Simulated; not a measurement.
# Ni3Se2: structure and electronic properties, part 2 of 3

Aim: for Ni3Se2, relax cell and atoms, see whether it has a gap, which orbitals make up the states near it and how charge is shared and compare with the cell as listed.

DFT PBEsol, scalar-relativistic, plane waves, PAW. Earlier steps stand in the parts before.

### Step 3. Relaxing cell and atoms

Input file input.yaml:

```yaml
crystal:
  lattice:
    - [3.0073278106, 1.736281521, 2.4285233833]
    - [-3.0073278106, 1.736281521, 2.4285233833]
    - [0.0, -3.4725630419, 2.4285233833]
  atoms:
    - { symbol: Ni, position: [0.0, 0.25, 0.75] }
    - { symbol: Ni, position: [0.75, 0.0, 0.25] }
    - { symbol: Ni, position: [0.25, 0.75, 0.0] }
    - { symbol: Se, position: [0.26, 0.26, 0.26] }
    - { symbol: Se, position: [0.74, 0.74, 0.74] }
basis:
  ecutwfc: 420
kpoints:
  mp_grid: { grid: [12, 12, 12] }
hamiltonian:
  xc: pbesol
scf:
  occupations: { method: gaussian, width: 0.1 }
output:
  forces: true
  stress: true
  eigenvalues: true
  write_density: true
  write_potential: true
  elf: true
  volumetric_format: npy
relax:
  adjacent_minimum: "off"
  f_tol: 0.005
  max_steps: 80
  cell: { stress_tol: 0.05 }
```

Started as:

```bash
> dft run input.yaml --threads 1 --pin off --max-ram 2560MiB --backend cpu --events-out ev --progress --plain --runs-dir out
```

Log:

```text
Warning: RAYON_NUM_THREADS=1 ignored (pool sized by the plan → 1); use --threads N
Engine: dft, aarch64-unknown-linux-gnu
Pseudopotentials: kind: paw
Pseudopotential: Ni, paw, valence charge 18, recommended cutoff 420 eV (normal), Ni.paw
Pseudopotential: Se, paw, valence charge 16, recommended cutoff 420 eV (normal), Se.paw
Functional definition: PBEsol
  exchange = pbesol_x
  correlation = pbesol_c
Crystal: 5 atoms, lattice volume = 76.084 Å³
Basis set: ecut = 420 eV, 1485 PW (Γ), exchange–correlation on 60×60×60 points (8 copies of the dense FFT grid, shifted against one another)
Bands: 52, of which v1, the nominal top of the filled ones, is band 43 counted from 1 (42 counted from 0)
Symmetry: 6 space group operations
Space group: R32 (ITA 155), of the structure as read, at distance tolerance 4.2e-5 Å
k-points: 189 of 1728 (time reversal used)
Non-local potential: Ni, projectors of the file, l = 0: 3, l = 1: 2, l = 2: 3, l = 3: 1
Non-local potential: Se, projectors of the file, l = 0: 2, l = 1: 2, l = 2: 3, l = 3: 1
PAW form: soft (Blöchl's): semilocal exchange-correlation on the pseudo side does not see the compensation charge
PAW frozen core: Ni, regenerated for the run's functional, and the local potential with it (the file was generated under x = pbe(κ = 0.804, μ = 0.2195149727645171), c = pbe(β = 0.06672455060314922))
PAW frozen core: Se, regenerated for the run's functional, and the local potential with it (the file was generated under x = pbe(κ = 0.804, μ = 0.2195149727645171), c = pbe(β = 0.06672455060314922))
PAW one-centre angular grid: Ni, 590 points (default); XC on 64 Gauss nodes
PAW one-centre angular grid: Se, 590 points (default); XC on 64 Gauss nodes
Initial density: superposition of atomic densities (neutral atoms: chi_scale 0, normalization atom), corrected by the library's trained network
Initial wavefunctions: pseudopotential atomic-orbital guess
Functional: x = pbesol(κ = 0.804, μ = 0.12345679012345678), c = pbesol(β = 0.046)
SCF iter   1: F=—  HF=-28264.802209 eV  |F-HF|=—  |Δ(HF+E_count)|=         —  Δρ=1.74e-2  dr2=1.22e-1  ethr=1.77e-3  ⟨swp⟩=5.6  Hψ=34649  notcnv=0  defer=67
preconditioner: auto → LDOS  [metal: Δε(μ)=0.004 eV  Ē_g=8.619 eV  σ=0.100 eV  W_gap=0.02  n_scr=26 (ndim 8)  ℏωp=27.6 eV  f_vac=0.037  D(μ)=2.21/eV (n_scr^D=18)  β→1.0]
SCF iter   2: F=—  HF=-28264.855572 eV  |F-HF|=—  |Δ(HF+E_count)|=   5.34e-2  Δρ=3.04e-2  dr2=3.82e-1  ethr=1.42e-4  ⟨swp⟩=2.6  Hψ=20849  notcnv=0  defer=504
SCF iter   3: F=—  HF=-28264.780049 eV  |F-HF|=—  |Δ(HF+E_count)|=   7.55e-2  Δρ=3.89e-3  dr2=6.90e-3  ethr=1.42e-4  ⟨swp⟩=2.0  Hψ=18554  notcnv=0  defer=504
SCF iter   4: F=—  HF=-28264.778968 eV  |F-HF|=—  |Δ(HF+E_count)|=   1.08e-3  Δρ=9.28e-4  dr2=3.69e-4  ethr=8.02e-6  ⟨swp⟩=1.3  Hψ=11817  notcnv=0  defer=498
SCF iter   5: F=—  HF=-28264.778894 eV  |F-HF|=—  |Δ(HF+E_count)|=   7.36e-5  Δρ=6.08e-5  dr2=2.06e-6  ethr=4.29e-7  ⟨swp⟩=2.9  Hψ=18133  notcnv=0  defer=498
SCF iter   6: F=—  HF=-28264.778892 eV  |F-HF|=—  |Δ(HF+E_count)|=   2.42e-6  Δρ=2.43e-5  dr2=2.89e-7  ethr=2.39e-9  ⟨swp⟩=2.0  Hψ=16216  notcnv=0  defer=498
SCF iter   7: F=-28264.778892 eV  HF=-28264.778892 eV  |F-HF|=4.18e-8  |Δ(HF+E_count)|=   4.59e-9  Δρ=1.04e-5  dr2=4.88e-8  ethr=1.16e-10  ⟨swp⟩=12.9  Hψ=73113  notcnv=0
SCF 1 converged in 7 iterations: F = -28264.778892 eV  dr2 = 4.88e-8
relax step   1: F+E_penalty+E_count = -28264.77889176 eV  Δ(F+E_penalty+E_count) = +0.000e0 eV  max|allowed force component| = 4.241e-1 eV/Å  Δτ_max = 0.0000 Å  P = -6.322 GPa  Ω = 76.084 Å³  (7 SCF iters, dr2 threshold 1.00e-7 eV, accepted)
Crystal: 5 atoms, lattice volume = 73.611 Å³
Basis set: ecut = 420 eV, 1405 PW (Γ), exchange–correlation on 60×60×60 points (8 copies of the dense FFT grid, shifted against one another)
Initial density: handed on by an earlier stage of this run
Initial wavefunctions: those handed on with the density
iter 1 solved again at ethr=5.64e-5 eV; its pass at ethr=3.10e-3 eV (dr2=4.85e-2 eV) is discarded
SCF iter   1: F=—  HF=-28264.861797 eV  |F-HF|=—  |Δ(HF+E_count)|=         —  Δρ=6.28e-3  dr2=4.79e-2  ethr=5.64e-5  ⟨swp⟩=1.5  Hψ=42387  notcnv=0
preconditioner: auto → LDOS  [metal: Δε(μ)=0.019 eV  Ē_g=8.904 eV  σ=0.100 eV  W_gap=0.10  n_scr=26 (ndim 8)  ℏωp=28.0 eV  f_vac=0.023  D(μ)=2.10/eV (n_scr^D=18)  β→1.0]
SCF iter   2: F=—  HF=-28264.860422 eV  |F-HF|=—  |Δ(HF+E_count)|=   1.38e-3  Δρ=6.17e-3  dr2=3.79e-2  ethr=5.57e-5  ⟨swp⟩=2.0  Hψ=15339  notcnv=0
SCF iter   3: F=—  HF=-28264.851665 eV  |F-HF|=—  |Δ(HF+E_count)|=   8.76e-3  Δρ=5.34e-4  dr2=1.43e-4  ethr=4.41e-5  ⟨swp⟩=2.0  Hψ=15102  notcnv=0  defer=2
SCF iter   4: F=—  HF=-28264.851658 eV  |F-HF|=—  |Δ(HF+E_count)|=   6.73e-6  Δρ=6.29e-4  dr2=1.63e-4  ethr=1.66e-7  ⟨swp⟩=2.0  Hψ=18008  notcnv=0  defer=2
SCF iter   5: F=—  HF=-28264.851638 eV  |F-HF|=—  |Δ(HF+E_count)|=   2.00e-5  Δρ=2.05e-4  dr2=2.21e-5  ethr=1.66e-7  ⟨swp⟩=2.0  Hψ=11921  notcnv=0  defer=2
SCF iter   6: F=—  HF=-28264.851635 eV  |F-HF|=—  |Δ(HF+E_count)|=   2.74e-6  Δρ=6.72e-5  dr2=2.38e-6  ethr=2.57e-8  ⟨swp⟩=2.0  Hψ=13333  notcnv=0  defer=2
SCF iter   7: F=-28264.851635 eV  HF=-28264.851635 eV  |F-HF|=1.04e-8  |Δ(HF+E_count)|=   2.94e-7  Δρ=6.31e-6  dr2=2.00e-8  ethr=5.81e-10  ⟨swp⟩=10.2  Hψ=91036  notcnv=0
SCF 2 converged in 7 iterations: F = -28264.851635 eV  dr2 = 2.00e-8
relax step   2: F+E_penalty+E_count = -28264.85163491 eV  Δ(F+E_penalty+E_count) = -7.274e-2 eV  max|allowed force component| = 2.439e-1 eV/Å  Δτ_max = 0.0091 Å  P = -2.443 GPa  Ω = 73.611 Å³  energy of the carried Pulay correction = +5.451e-4 eV  (7 SCF iters, dr2 threshold 5.00e-7 eV, accepted)
Crystal: 5 atoms, lattice volume = 72.257 Å³
Basis set: ecut = 420 eV, 1375 PW (Γ), exchange–correlation on 60×60×60 points (8 copies of the dense FFT grid, shifted against one another)
iter 1 solved again at ethr=1.77e-5 eV; its pass at ethr=3.10e-3 eV (dr2=1.52e-2 eV) is discarded
SCF iter   1: F=—  HF=-28264.868397 eV  |F-HF|=—  |Δ(HF+E_count)|=         —  Δρ=3.82e-3  dr2=1.58e-2  ethr=1.77e-5  ⟨swp⟩=1.9  Hψ=43207  notcnv=0
preconditioner: auto → LDOS  [metal: Δε(μ)=0.010 eV  Ē_g=9.033 eV  σ=0.100 eV  W_gap=0.05  n_scr=26 (ndim 8)  ℏωp=28.3 eV  f_vac=0.023  D(μ)=2.05/eV (n_scr^D=18)  β→1.0]
SCF iter   2: F=—  HF=-28264.868168 eV  |F-HF|=—  |Δ(HF+E_count)|=   2.29e-4  Δρ=3.54e-3  dr2=1.33e-2  ethr=1.77e-5  ⟨swp⟩=2.0  Hψ=15364  notcnv=0
SCF iter   3: F=—  HF=-28264.864796 eV  |F-HF|=—  |Δ(HF+E_count)|=   3.37e-3  Δρ=3.49e-4  dr2=6.92e-5  ethr=1.55e-5  ⟨swp⟩=2.0  Hψ=13680  notcnv=0
SCF iter   4: F=—  HF=-28264.864795 eV  |F-HF|=—  |Δ(HF+E_count)|=   1.29e-6  Δρ=2.99e-4  dr2=3.52e-5  ethr=8.05e-8  ⟨swp⟩=2.0  Hψ=17977  notcnv=0
SCF iter   5: F=—  HF=-28264.864790 eV  |F-HF|=—  |Δ(HF+E_count)|=   4.56e-6  Δρ=3.66e-5  dr2=1.30e-6  ethr=4.09e-8  ⟨swp⟩=2.0  Hψ=12840  notcnv=0
SCF iter   6: F=-28264.864790 eV  HF=-28264.864790 eV  |F-HF|=2.82e-7  |Δ(HF+E_count)|=   9.27e-8  Δρ=2.50e-5  dr2=3.59e-7  ethr=5.81e-10  ⟨swp⟩=11.0  Hψ=91896  notcnv=0
SCF 3 converged in 6 iterations: F = -28264.864790 eV  dr2 = 3.59e-7
relax step   3: F+E_penalty+E_count = -28264.86478964 eV  Δ(F+E_penalty+E_count) = -1.315e-2 eV  max|allowed force component| = 2.370e-3 eV/Å  Δτ_max = 0.0080 Å  P = +0.359 GPa  Ω = 72.257 Å³  energy of the carried Pulay correction = +8.511e-4 eV  (6 SCF iters, dr2 threshold 5.00e-7 eV, accepted)
Crystal: 5 atoms, lattice volume = 72.485 Å³
iter 1 solved again at ethr=9.37e-7 eV; its pass at ethr=3.10e-3 eV (dr2=8.06e-4 eV) is discarded
SCF iter   1: F=—  HF=-28264.865123 eV  |F-HF|=—  |Δ(HF+E_count)|=         —  Δρ=8.76e-4  dr2=8.62e-4  ethr=9.37e-7  ⟨swp⟩=2.0  Hψ=39714  notcnv=0
preconditioner: auto → LDOS  [metal: Δε(μ)=0.003 eV  Ē_g=8.998 eV  σ=0.100 eV  W_gap=0.02  n_scr=26 (ndim 8)  ℏωp=28.3 eV  f_vac=0.025  D(μ)=2.07/eV (n_scr^D=18)  β→1.0]
SCF iter   2: F=—  HF=-28264.865158 eV  |F-HF|=—  |Δ(HF+E_count)|=   3.55e-5  Δρ=8.05e-4  dr2=8.80e-4  ethr=9.37e-7  ⟨swp⟩=2.0  Hψ=15713  notcnv=0
SCF iter   3: F=—  HF=-28264.864913 eV  |F-HF|=—  |Δ(HF+E_count)|=   2.46e-4  Δρ=1.00e-4  dr2=7.54e-6  ethr=9.37e-7  ⟨swp⟩=2.0  Hψ=13418  notcnv=0
SCF iter   4: F=—  HF=-28264.864913 eV  |F-HF|=—  |Δ(HF+E_count)|=   6.51e-7  Δρ=2.22e-5  dr2=2.16e-7  ethr=4.02e-10  ⟨swp⟩=10.0  Hψ=83848  notcnv=0
SCF iter   5: F=-28264.864913 eV  HF=-28264.864913 eV  |F-HF|=5.58e-8  |Δ(HF+E_count)|=   5.15e-9  Δρ=1.02e-5  dr2=4.56e-8  ethr=2.51e-10  ⟨swp⟩=7.1  Hψ=69876  notcnv=0
SCF 4 converged in 5 iterations: F = -28264.864913 eV  dr2 = 4.56e-8
relax step   4: F+E_penalty+E_count = -28264.86491317 eV  Δ(F+E_penalty+E_count) = -1.235e-4 eV  max|allowed force component| = 1.071e-2 eV/Å  Δτ_max = 0.0049 Å  P = +0.022 GPa  Ω = 72.485 Å³  energy of the carried Pulay correction = +7.994e-4 eV  (5 SCF iters, dr2 threshold 3.46e-7 eV, accepted)
Crystal: 5 atoms, lattice volume = 72.466 Å³
iter 1 solved again at ethr=1.12e-7 eV; its pass at ethr=3.10e-3 eV (dr2=9.60e-5 eV) is discarded
SCF iter   1: F=—  HF=-28264.865020 eV  |F-HF|=—  |Δ(HF+E_count)|=         —  Δρ=3.40e-4  dr2=1.02e-4  ethr=1.12e-7  ⟨swp⟩=2.0  Hψ=39823  notcnv=0
preconditioner: auto → LDOS  [metal: Δε(μ)=0.005 eV  Ē_g=9.002 eV  σ=0.100 eV  W_gap=0.03  n_scr=26 (ndim 8)  ℏωp=28.3 eV  f_vac=0.025  D(μ)=2.07/eV (n_scr^D=18)  β→1.0]
SCF iter   2: F=—  HF=-28264.865033 eV  |F-HF|=—  |Δ(HF+E_count)|=   1.34e-5  Δρ=2.77e-4  dr2=1.33e-4  ethr=1.12e-7  ⟨swp⟩=2.0  Hψ=15740  notcnv=0
SCF iter   3: F=—  HF=-28264.864990 eV  |F-HF|=—  |Δ(HF+E_count)|=   4.30e-5  Δρ=5.72e-5  dr2=2.76e-6  ethr=1.12e-7  ⟨swp⟩=2.0  Hψ=13488  notcnv=0
SCF iter   4: F=—  HF=-28264.864983 eV  |F-HF|=—  |Δ(HF+E_count)|=   6.90e-6  Δρ=3.50e-5  dr2=4.86e-7  ethr=3.21e-9  ⟨swp⟩=2.0  Hψ=13446  notcnv=0
SCF iter   5: F=—  HF=-28264.864983 eV  |F-HF|=—  |Δ(HF+E_count)|=   8.03e-8  Δρ=7.86e-6  dr2=2.23e-8  ethr=5.65e-10  ⟨swp⟩=2.0  Hψ=14909  notcnv=0
SCF iter   6: F=-28264.864983 eV  HF=-28264.864983 eV  |F-HF|=1.05e-9  |Δ(HF+E_count)|=  7.49e-10  Δρ=1.78e-6  dr2=1.35e-9  ethr=2.26e-11  ⟨swp⟩=7.9  Hψ=60039  notcnv=0
SCF 5 converged in 6 iterations: F = -28264.864983 eV  dr2 = 1.35e-9
relax step   5: F+E_penalty+E_count = -28264.86498303 eV  Δ(F+E_penalty+E_count) = -6.986e-5 eV  max|allowed force component| = 2.715e-3 eV/Å  Δτ_max = 0.0025 Å  P = +0.002 GPa  Ω = 72.466 Å³  energy of the carried Pulay correction = +8.037e-4 eV  (6 SCF iters, dr2 threshold 1.94e-8 eV, accepted)
Initial wavefunctions: pseudopotential atomic-orbital guess (no wavefunctions were taken with the density)
iter 1 solved again at ethr=1.44e-7 eV; its pass at ethr=3.10e-3 eV (dr2=1.24e-4 eV) is discarded
SCF iter   1: F=—  HF=-28264.864076 eV  |F-HF|=—  |Δ(HF+E_count)|=         —  Δρ=5.92e-5  dr2=3.40e-7  ethr=1.44e-7  ⟨swp⟩=3.1  Hψ=60314  notcnv=0
preconditioner: auto → LDOS  [metal: Δε(μ)=0.005 eV  Ē_g=9.001 eV  σ=0.100 eV  W_gap=0.03  n_scr=26 (ndim 8)  ℏωp=28.3 eV  f_vac=0.026  D(μ)=2.07/eV (n_scr^D=18)  β→1.0]
SCF iter   2: F=—  HF=-28264.864071 eV  |F-HF|=—  |Δ(HF+E_count)|=   5.74e-6  Δρ=2.12e-4  dr2=1.98e-5  ethr=3.96e-10  ⟨swp⟩=3.0  Hψ=25513  notcnv=0
SCF iter   3: F=—  HF=-28264.864067 eV  |F-HF|=—  |Δ(HF+E_count)|=   3.21e-6  Δρ=6.28e-5  dr2=1.46e-6  ethr=3.96e-10  ⟨swp⟩=3.0  Hψ=20547  notcnv=0
SCF iter   4: F=—  HF=-28264.864067 eV  |F-HF|=—  |Δ(HF+E_count)|=   2.99e-7  Δρ=5.91e-6  dr2=1.99e-8  ethr=3.96e-10  ⟨swp⟩=2.0  Hψ=17976  notcnv=0
SCF iter   5: F=—  HF=-28264.864067 eV  |F-HF|=—  |Δ(HF+E_count)|=   5.32e-9  Δρ=1.42e-6  dr2=2.81e-9  ethr=2.32e-11  ⟨swp⟩=2.2  Hψ=14797  notcnv=0
SCF iter   6: F=—  HF=-28264.864067 eV  |F-HF|=—  |Δ(HF+E_count)|=  9.82e-10  Δρ=4.29e-7  dr2=7.05e-11  ethr=3.27e-12  ⟨swp⟩=2.0  Hψ=13464  notcnv=0
SCF iter   7: F=-28264.864067 eV  HF=-28264.864067 eV  |F-HF|=0.00e0  |Δ(HF+E_count)|=  7.28e-12  Δρ=6.87e-8  dr2=2.00e-12  ethr=1.00e-12  ⟨swp⟩=6.3  Hψ=50125  notcnv=0
SCF 6 converged in 7 iterations: F = -28264.864067 eV  dr2 = 2.00e-12
relax step   6: F+E_penalty+E_count = -28264.86406705 eV  Δ(F+E_penalty+E_count) = +9.160e-4 eV  max|allowed force component| = 2.741e-3 eV/Å  Δτ_max = 0.0000 Å  P = +0.014 GPa  Ω = 72.466 Å³  stress off target by 1.99e-2 GPa  SCF on the basis re-selected at this cell (its energy is not comparable with the rows above)  (7 SCF iters)
basis re-selected at this cell: Δ(F+E_penalty+E_count) = +9.160e-4 eV, ΔP = +0.012 GPa vs the last step (what re-selecting the basis moved, of the pressure what is left beyond the Pulay correction that the steps carried, after the strain that the cell walked since its last selection, with what the two solves' SCF thresholds leave and, on support functions, any second-order correction that the steps lacked; it is no measure of the basis error at this ecutwfc). This SCF's stress stands 1.99e-2 GPa from its target on what of the cell is left free (relax.cell.stress_tol is 5.00e-2 GPa) and its largest allowed force component is 2.74e-3 eV/Å (relax.f_tol is 5.00e-3 eV/Å): within both
SCF converged after 7 iterations
Free energy (F): -28264.864067 eV
Harris-Foulkes:  -28264.864067 eV  (|F-HF|=0.00e0)
Internal energy: -28264.853711 eV  (E = F + TS)
E sigma→0 (E₀):  -28264.858889 eV
Entropy (-TS):   -0.010357 eV (-2.071 meV/atom)
Fermi energy:    14.605394 eV
--- Per-component energies (eV) ---
  E_band       = -1646.001620
  E_kinetic    = 1094.689612
  E_local      = -16548.197521  (includes V_loc(G=0)·N_el)
  E_nonlocal   = 743.404091
  E_hartree    = 7376.818460
  E_xc         = -461.139085
  E_vxc        = -525.807765  (∫ρ·V_xc dr)
  E_paw        = -8536.585276  (= ΣΔE_a)
  E_vpaw       = -1163.727325  (= ΣTr[D̂ρ^β])
  E_aug_tail   = 0.000414  (compensation charges beyond the density's cutoff)
  E_ewald      = -11936.453172
  E_core_change = 2.608767  (= ΣΔE_core)
  E_smearing   = -0.010357  (= −TS)
  E_closure    = 0.000000  (closes the sum)
  Σ components = -28264.864067   (vs F -28264.864067, Δ=0.00e0)
--- Forces (eV/Å), atoms counted from 1 ---
  atom   1  Ni     0.00137045    -0.00237368     0.00000000
  atom   2  Ni     0.00137045     0.00237368    -0.00000000
  atom   3  Ni    -0.00274089    -0.00000000     0.00000000
  atom   4  Se     0.00000000    -0.00000000    -0.00165009
  atom   5  Se     0.00000000     0.00000000     0.00165009
  max |Σ_I F_I| component: 2.22e-16 eV/Å
--- Stress (GPa, compression-positive) ---
        0.019891       0.000000      -0.000000
       -0.000000       0.019891      -0.000000
       -0.000000      -0.000000       0.003573
  P = ⅓ Tr σ = 0.0145 GPa (0.145 kbar)
--- Band table (eV; the first three rows and the last of 189) ---
  k-point 0: bands = ["-88.2942", "-88.2805", "-88.2805", "-48.9873", "-48.9873", "-48.9669", "-48.9201", "-48.9029", "-48.9029", "-48.6804", "-48.6804", "-48.6583", "-34.1865", "-34.1847", "-34.1818", "-34.1818", "-34.1813", "-34.1813", "-34.1710", "-34.1710", "-34.1702", "-34.1702", "-1.1088", "0.8653", "8.7874", "8.9192", "8.9192", "10.0492", "10.0492", "10.4350", "11.4194", "12.3610", "12.3610", "12.4902", "12.4902", "12.5244", "12.9494", "12.9494", "13.4448", "13.6367", "13.6367", "14.0126", "15.7442", "15.7442", "16.4031", "16.4470", "16.8157", "16.8157", "21.8237", "22.3041", "22.3041", "23.4268"]
  k-point 1: bands = ["-88.2940", "-88.2812", "-88.2798", "-48.9929", "-48.9812", "-48.9668", "-48.9206", "-48.9036", "-48.9025", "-48.6806", "-48.6800", "-48.6584", "-34.1864", "-34.1848", "-34.1818", "-34.1818", "-34.1813", "-34.1813", "-34.1710", "-34.1709", "-34.1702", "-34.1702", "-1.0720", "0.8423", "8.7595", "8.8857", "8.9597", "9.9332", "10.0934", "10.3940", "11.4334", "12.2625", "12.3478", "12.4621", "12.5162", "12.6182", "12.9196", "13.0199", "13.4420", "13.5769", "13.6477", "14.0542", "15.5545", "15.7921", "16.2083", "16.6258", "16.7519", "17.2834", "21.7694", "22.1119", "22.4970", "23.0613"]
  k-point 2: bands = ["-88.2936", "-88.2821", "-88.2793", "-48.9977", "-48.9752", "-48.9661", "-48.9223", "-48.9042", "-48.9023", "-48.6808", "-48.6794", "-48.6586", "-34.1864", "-34.1849", "-34.1818", "-34.1818", "-34.1814", "-34.1813", "-34.1710", "-34.1709", "-34.1703", "-34.1703", "-0.9636", "0.7710", "8.6077", "8.9356", "9.0237", "9.7057", "10.1028", "10.3135", "11.4682", "12.1413", "12.2953", "12.4678", "12.5902", "12.6924", "12.9541", "13.0903", "13.4348", "13.5111", "13.6189", "14.0825", "15.1369", "15.7932", "16.0700", "16.8248", "17.1302", "17.9770", "21.5771", "21.8706", "22.4382", "22.8089"]
  k-point 188: bands = ["-88.2851", "-88.2851", "-88.2848", "-49.0105", "-48.9629", "-48.9401", "-48.9401", "-48.9092", "-48.9092", "-48.6765", "-48.6765", "-48.6626", "-34.1863", "-34.1859", "-34.1816", "-34.1816", "-34.1813", "-34.1813", "-34.1710", "-34.1710", "-34.1707", "-34.1707", "0.4635", "0.4675", "8.2169", "8.4707", "8.4707", "8.9772", "8.9772", "9.2241", "11.7644", "11.7644", "12.0357", "12.5566", "12.5566", "12.6612", "12.8330", "12.8330", "13.2788", "13.2788", "13.4309", "13.8261", "13.8261", "14.0104", "14.1368", "21.8749", "21.8749", "21.8924", "23.0803", "23.0803", "23.2687", "25.7987"]
--- Relaxed structure (5 steps of the walk, 5 accepted, 1 SCFs on fresh bases) ---
  F+E_penalty+E_count = -28264.86406705 eV   max|allowed force component| = 2.741e-3 eV/Å   (the final SCF, on the basis selected at the relaxed cell)
  cell:  # Å, volume = 72.4657 Å³
    - [2.968145673426663, 1.713659703563203, 2.374496141245871]
    - [-2.968145673426663, 1.713659703563203, 2.374496141245871]
    - [-4.63759642844362e-18, -3.427319407077518, 2.3744961412811527]
  atoms:
    - { symbol: Ni, position: [0.0, 0.2472634181087356, 0.7527365818912644] }
    - { symbol: Ni, position: [0.7527365818912644, 5.551115123125783e-17, 0.2472634181087356] }
    - { symbol: Ni, position: [0.2472634181087356, 0.7527365818912646, 5.551115123125783e-17] }
    - { symbol: Se, position: [0.2600779672404142, 0.2600779672404142, 0.26007796724041415] }
    - { symbol: Se, position: [0.7399220327595856, 0.7399220327595856, 0.7399220327595857] }
```

It took 11 min on 1 thread of Arm Neoverse V1, shared host; peak memory 0.75 GiB.

Step by step:

```csv
step,E - E(step 1) (eV/cell),largest force component (eV/Å),pressure (GPa),volume (Å³)
1,0.0000,0.4241,-6.32,76.08
2,-0.0727,0.2439,-2.44,73.61
3,-0.0859,0.0024,0.36,72.26
4,-0.0860,0.0107,0.02,72.48
5,-0.0861,0.0027,0.00,72.47
6,-0.0852,0.0027,0.01,72.47
```

Step 1 is the start. Step 6 repeats the geometry before it on a plane-wave basis chosen anew for that cell, so its energy need not be comparable with the rows above.

Lengths and angles in the start's conventional setting:

|  | before | after | change |
| --- | --- | --- | --- |
| a (Å) | 6.015 | 5.936 | -1.3 % |
| b (Å) | 6.015 | 5.936 | -1.3 % |
| c (Å) | 7.286 | 7.123 | -2.2 % |
| volume (Å³/atom) | 15.22 | 14.49 | -4.8 % |
| shortest distance (Å) | 2.358 | 2.337 | -0.9 % |
| space group (0.01 Å) | R32 | R32 | same |

Forces and stress were held to the start's 6 operations: a distortion of lower symmetry was not tested.

The maps below are laid out on this run's own conventional cell (a, b, c = 5.936, 5.936, 7.123 Å).

Density in a lattice plane of the grid's cell (edges 5.94 and 7.12 Å, at 0.000 of the third edge), which holds Ni and Se.

Ten even steps from '0' (0.04 e/Å³) to '9' (54.84 e/Å³):
```
00002310000000000000
00000000000000000000
00000000000000000000
11000000000000000001
73000000000000000003
42000001100000000002
00000001100000000000
00000000000000000000
00000000000000000000
00000000000000000000
00000000000000000000
00000000000000000000
00000001100000000000
42000001100000000002
73000000000000000003
11000000000000000001
00000000000000000000
00000000000000000000
00002310000000000000
00015940000000000000
```
Columns run along the first of these edges and rows up along the second, over one cell in 20 and 20 even steps from the bottom left corner. Atoms in the plane (fractional): Ni at (0.25, 0.00), Se at (1.00, 0.26), Se at (1.00, 0.74).

ELF in the same plane.

Ten even steps from '0' (0.03) to '9' (0.79):
```
32124542111000122333
66322221221000012456
88852222221000013688
46986322111100025786
03896212221110026883
36995224432110026896
99983234432111014899
98852122221110002578
43222211111110000123
00001233222100000000
43222211111110000123
98852122221110002578
99983234432111014899
36995224432110026896
03896212221110026883
46986322111100025786
88852222221000013688
66322221221000012456
32124542111000122333
21136863211000123222
```
Columns run along the first of these edges and rows up along the second, over one cell in 20 and 20 even steps from the bottom left corner. Atoms in the plane (fractional): Ni at (0.25, 0.00), Se at (1.00, 0.26), Se at (1.00, 0.74).

Both are smooth fields of the valence electrons: close to the nuclei they are not physical.

Maxima of ELF outside the ion cores: 0.80 beside Se, off the lines to its neighbours, 0.8 Å from Se; 0.80 on the Se–Ni line, 0.8 Å from Se.

[end of part 2 of 3]
